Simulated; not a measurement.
# BiTe: a strain scan, part 2 of 2

Aim: for BiTe, see how energy and stress answer to the strain pattern (0, 0, 0, 0, 1, 0).

DFT LDA, scalar-relativistic, plane waves, PAW. The steps go on from the part before.

### Step 8. At ε = 0.0250

The input, input.yaml:

```yaml
crystal:
  lattice:
    - [2.4641739222, 1.3987509848, 3.3475758017]
    - [-2.3812416234, 1.3987509848, 3.2870081073]
    - [0.0414661494, -2.7975019696, 3.3172919545]
  atoms:
    - { symbol: Bi, position: [0.5, 0.5, 0.5] }
    - { symbol: Te, position: [0.0, 0.0, 0.0] }
basis:
  ecutwfc: 420
kpoints:
  mp_grid: { grid: [6, 6, 6] }
hamiltonian:
  xc: lda
scf:
  occupations: { method: gaussian, width: 0.15 }
output:
  forces: true
  stress: true
  eigenvalues: true
```

Started as:

```sh
$ dft run input.yaml --threads 1 --pin off --max-ram 2560MiB --backend cpu --events-out ev --progress --plain --runs-dir out
```

The log of the run (excerpt; [...] marks lines left out):

```text
[...]
SCF converged after 6 iterations
Free energy (F): -18913.180363 eV
[...]
E sigma→0 (E₀):  -18913.174076 eV
Entropy (-TS):   -0.012573 eV (-6.287 meV/atom)
Fermi energy:    9.462088 eV
[...]
--- Forces (eV/Å), atoms counted from 1 ---
  atom   1  Bi     0.00000000     0.00000000     0.00000000
  atom   2  Te     0.00000000     0.00000000     0.00000000
[...]
--- Stress (GPa, compression-positive) ---
       -3.772531       0.236042      -0.579821
        0.236042      -3.772568      -0.030776
       -0.579821      -0.030776      -3.247121
  P = ⅓ Tr σ = -3.5974 GPa (-35.974 kbar)
--- Band table (eV; the first three rows and the last of 112) ---
  k-point 0: bands = ["-27.5908", "-27.5902", "-27.5570", "-27.5514", "-27.5385", "-13.5676", "-13.5663", "-13.5563", "-13.5531", "-13.5385", "-4.0097", "1.1274", "6.4838", "6.7604", "7.9324", "11.3122", "11.8506", "12.1679", "13.6222", "13.6826"]
[...]
```

Run time: 8.5 s. Hardware: 1 thread of Arm Neoverse V1, shared host; peak memory 0.4 GiB.

### Step 9. Point ε = 0.0875

input.yaml: that of step 8 with these lines changed.

```diff
@@ -2,5 +2,5 @@
   lattice:
-    - [2.4641739222, 1.3987509848, 3.3475758017]
-    - [-2.3812416234, 1.3987509848, 3.2870081073]
-    - [0.0414661494, -2.7975019696, 3.3172919545]
+    - [2.5678392958, 1.3987509848, 3.4232854196]
+    - [-2.2775762498, 1.3987509848, 3.2112984894]
+    - [0.145131523, -2.7975019696, 3.3172919545]
   atoms:
```

Started as:

```sh
$ dft run input.yaml --threads 1 --pin off --max-ram 2560MiB --backend cpu --events-out ev --progress --plain --runs-dir out
```

The log of the run (excerpt; [...] marks lines left out):

```text
Warning: RAYON_NUM_THREADS=1 ignored (pool sized by the plan → 1); use --threads N
[...]
[... 4 set-up lines as earlier in the session ...]
[...]
Crystal: 2 atoms, lattice volume = 67.320 Å³
Basis set: ecut = 420 eV, 1299 PW (Γ)
Bands: 20, of which v1, the nominal top of the filled ones, is band 16 counted from 1 (15 counted from 0)
[... 2 set-up lines as earlier in the session ...]
k-points: 112 of 216
[...]
SCF iter   1: F=—  HF=-18913.150735 eV  |F-HF|=—  |Δ(HF+E_count)|=         —  Δρ=4.00e-3  dr2=6.84e-3  ethr=1.77e-3  ⟨swp⟩=6.1  Hψ=11318  notcnv=0
[...]
SCF iter   7: F=-18913.146615 eV  HF=-18913.146615 eV  |F-HF|=3.17e-9  |Δ(HF+E_count)|=   8.15e-8  Δρ=2.77e-6  dr2=1.03e-8  ethr=3.23e-10  ⟨swp⟩=7.5  Hψ=11939  notcnv=0
[...]
SCF converged after 7 iterations
Free energy (F): -18913.146615 eV
[...]
E sigma→0 (E₀):  -18913.139250 eV
Entropy (-TS):   -0.014731 eV (-7.365 meV/atom)
Fermi energy:    9.500349 eV
[...]
--- Forces (eV/Å), atoms counted from 1 ---
  atom   1  Bi     0.00000000     0.00000000     0.00000000
  atom   2  Te     0.00000000     0.00000000     0.00000000
[...]
--- Stress (GPa, compression-positive) ---
       -3.444633       1.254814      -2.133051
        1.254814      -3.428686      -0.255388
       -2.133051      -0.255388      -2.832596
  P = ⅓ Tr σ = -3.2353 GPa (-32.353 kbar)
--- Band table (eV; the first three rows and the last of 112) ---
  k-point 0: bands = ["-27.5676", "-27.5644", "-27.5378", "-27.5193", "-27.5109", "-13.5640", "-13.5588", "-13.5401", "-13.5274", "-13.5171", "-4.0194", "1.1602", "6.1495", "7.1152", "7.9912", "10.9415", "11.7683", "12.7919", "13.5787", "13.7907"]
[...]
```

Wall time 8.8 s (1 thread of Arm Neoverse V1, shared host); peak memory 0.4 GiB.

### Step 10. Point ε = 0.0625

input.yaml: that of step 9 with these lines changed.

```diff
@@ -2,5 +2,5 @@
   lattice:
-    - [2.5678392958, 1.3987509848, 3.4232854196]
-    - [-2.2775762498, 1.3987509848, 3.2112984894]
-    - [0.145131523, -2.7975019696, 3.3172919545]
+    - [2.5263731464, 1.3987509848, 3.3930015724]
+    - [-2.3190423992, 1.3987509848, 3.2415823366]
+    - [0.1036653736, -2.7975019696, 3.3172919545]
   atoms:
```

Started as:

```sh
$ dft run input.yaml --threads 1 --pin off --max-ram 2560MiB --backend cpu --events-out ev --progress --plain --runs-dir out
```

The log of the run (excerpt; [...] marks lines left out):

```text
Warning: RAYON_NUM_THREADS=1 ignored (pool sized by the plan → 1); use --threads N
[...]
[... 4 set-up lines as earlier in the session ...]
[...]
Crystal: 2 atoms, lattice volume = 67.383 Å³
Basis set: ecut = 420 eV, 1307 PW (Γ)
Bands: 20, of which v1, the nominal top of the filled ones, is band 16 counted from 1 (15 counted from 0)
[... 2 set-up lines as earlier in the session ...]
k-points: 112 of 216
[...]
SCF iter   1: F=—  HF=-18913.168832 eV  |F-HF|=—  |Δ(HF+E_count)|=         —  Δρ=3.99e-3  dr2=6.86e-3  ethr=1.77e-3  ⟨swp⟩=6.2  Hψ=11379  notcnv=0
[...]
SCF iter   6: F=-18913.164774 eV  HF=-18913.164774 eV  |F-HF|=1.16e-8  |Δ(HF+E_count)|=   3.00e-7  Δρ=9.06e-6  dr2=9.24e-8  ethr=3.23e-10  ⟨swp⟩=6.5  Hψ=13588  notcnv=0
[...]
SCF converged after 6 iterations
Free energy (F): -18913.164774 eV
[...]
E sigma→0 (E₀):  -18913.157859 eV
Entropy (-TS):   -0.013829 eV (-6.915 meV/atom)
Fermi energy:    9.475219 eV
[...]
--- Forces (eV/Å), atoms counted from 1 ---
  atom   1  Bi     0.00000000     0.00000000     0.00000000
  atom   2  Te     0.00000000     0.00000000     0.00000000
[...]
--- Stress (GPa, compression-positive) ---
       -3.657602       0.792438      -1.546428
        0.792438      -3.642595      -0.170830
       -1.546428      -0.170830      -3.000836
  P = ⅓ Tr σ = -3.4337 GPa (-34.337 kbar)
--- Band table (eV; the first three rows and the last of 112) ---
  k-point 0: bands = ["-27.5810", "-27.5792", "-27.5500", "-27.5368", "-27.5268", "-13.5658", "-13.5623", "-13.5474", "-13.5392", "-13.5282", "-4.0143", "1.1427", "6.2818", "6.9717", "7.9598", "11.1104", "11.7756", "12.5243", "13.5916", "13.7430"]
[...]
```

Run time: 8.6 s. Hardware: 1 thread of Arm Neoverse V1, shared host; peak memory 0.4 GiB.

### Step 11. ε = 0.0375

input.yaml: that of step 10 with these lines changed.

```diff
@@ -2,5 +2,5 @@
   lattice:
-    - [2.5263731464, 1.3987509848, 3.3930015724]
-    - [-2.3190423992, 1.3987509848, 3.2415823366]
-    - [0.1036653736, -2.7975019696, 3.3172919545]
+    - [2.484906997, 1.3987509848, 3.3627177252]
+    - [-2.3605085487, 1.3987509848, 3.2718661838]
+    - [0.0621992241, -2.7975019696, 3.3172919545]
   atoms:
```

Started as:

```sh
$ dft run input.yaml --threads 1 --pin off --max-ram 2560MiB --backend cpu --events-out ev --progress --plain --runs-dir out
```

The log of the run (excerpt; [...] marks lines left out):

```text
[...]
SCF converged after 7 iterations
Free energy (F): -18913.176767 eV
[...]
E sigma→0 (E₀):  -18913.170362 eV
Entropy (-TS):   -0.012809 eV (-6.405 meV/atom)
Fermi energy:    9.463151 eV
[...]
--- Forces (eV/Å), atoms counted from 1 ---
  atom   1  Bi     0.00000000     0.00000000     0.00000000
  atom   2  Te     0.00000000     0.00000000     0.00000000
[...]
--- Stress (GPa, compression-positive) ---
       -3.752618       0.393614      -0.898703
        0.393614      -3.758270      -0.069612
       -0.898703      -0.069612      -3.172421
  P = ⅓ Tr σ = -3.5611 GPa (-35.611 kbar)
--- Band table (eV; the first three rows and the last of 112) ---
  k-point 0: bands = ["-27.5885", "-27.5876", "-27.5558", "-27.5475", "-27.5358", "-13.5671", "-13.5650", "-13.5540", "-13.5492", "-13.5360", "-4.0107", "1.1312", "6.4160", "6.8306", "7.9390", "11.2575", "11.8129", "12.2794", "13.6106", "13.7013"]
[...]
```

It took 8.7 s on 1 thread of Arm Neoverse V1, shared host; peak memory 0.4 GiB.

### Step 12. ε = 0.0125

input.yaml: that of step 11 with these lines changed.

```diff
@@ -2,5 +2,5 @@
   lattice:
-    - [2.484906997, 1.3987509848, 3.3627177252]
-    - [-2.3605085487, 1.3987509848, 3.2718661838]
-    - [0.0621992241, -2.7975019696, 3.3172919545]
+    - [2.4434408475, 1.3987509848, 3.3324338781]
+    - [-2.4019746981, 1.3987509848, 3.3021500309]
+    - [0.0207330747, -2.7975019696, 3.3172919545]
   atoms:
```

Started as:

```sh
$ dft run input.yaml --threads 1 --pin off --max-ram 2560MiB --backend cpu --events-out ev --progress --plain --runs-dir out
```

The log of the run (excerpt; [...] marks lines left out):

```text
[...]
SCF converged after 6 iterations
Free energy (F): -18913.182444 eV
[...]
E sigma→0 (E₀):  -18913.176179 eV
Entropy (-TS):   -0.012530 eV (-6.265 meV/atom)
Fermi energy:    9.462075 eV
[...]
--- Forces (eV/Å), atoms counted from 1 ---
  atom   1  Bi     0.00000000     0.00000000     0.00000000
  atom   2  Te     0.00000000     0.00000000     0.00000000
[...]
--- Stress (GPa, compression-positive) ---
       -3.777571       0.108474      -0.280344
        0.108474      -3.776227      -0.007508
       -0.280344      -0.007508      -3.298283
  P = ⅓ Tr σ = -3.6174 GPa (-36.174 kbar)
--- Band table (eV; the first three rows and the last of 112) ---
  k-point 0: bands = ["-27.5919", "-27.5916", "-27.5569", "-27.5540", "-27.5399", "-13.5679", "-13.5673", "-13.5575", "-13.5559", "-13.5399", "-4.0091", "1.1253", "6.5522", "6.6906", "7.9285", "11.3475", "11.9053", "12.0664", "13.6352", "13.6653"]
[...]
```

Run time: 8.4 s. Hardware: 1 thread of Arm Neoverse V1, shared host; peak memory 0.4 GiB.

### Step 13. All points together

All points in order; energies are free energies above the reference cell:

| ε | ΔE (meV/atom) | stress on the pattern (GPa) | pressure (GPa) |
| --- | --- | --- | --- |
| -0.1000 | 23.8 | -2.40 | -3.1 |
| -0.0500 | 5.8 | -1.23 | -3.5 |
| 0.0000 | 0.0 | 0.00 | -3.6 |
| 0.0125 | 0.3 | 0.28 | -3.6 |
| 0.0250 | 1.4 | 0.58 | -3.6 |
| 0.0375 | 3.2 | 0.90 | -3.6 |
| 0.0625 | 9.2 | 1.55 | -3.4 |
| 0.0750 | 13.4 | 1.85 | -3.3 |
| 0.0875 | 18.3 | 2.13 | -3.2 |

Not run, since symmetry makes them alike: 0.1000 repeats -0.1000, -0.0750 repeats 0.0750, 0.0500 repeats -0.0500, -0.0250 repeats 0.0250. Energy, pressure and gap are the same there.

### Step 14. Summary of results

What follows sums up all 2 parts.

| quantity | value |
| --- | --- |
| slope of the stress at ε = 0, from the points at -0.0500, 0 and 0.0125 | 23 GPa |

In words: The settings of these runs were drawn from a wide range and may not be converged. The slope of the stress at zero strain, 23 GPa, estimates C55 with clamped ions in this Cartesian frame; letting the atoms relax could not make it stiffer. The step is wide, so higher orders mix in. The reference stands under -3.6 GPa, so this is no zero-stress constant. The undisturbed cell stays the lowest of the sampled points. Spin-orbit coupling is left out for Bi, Te.
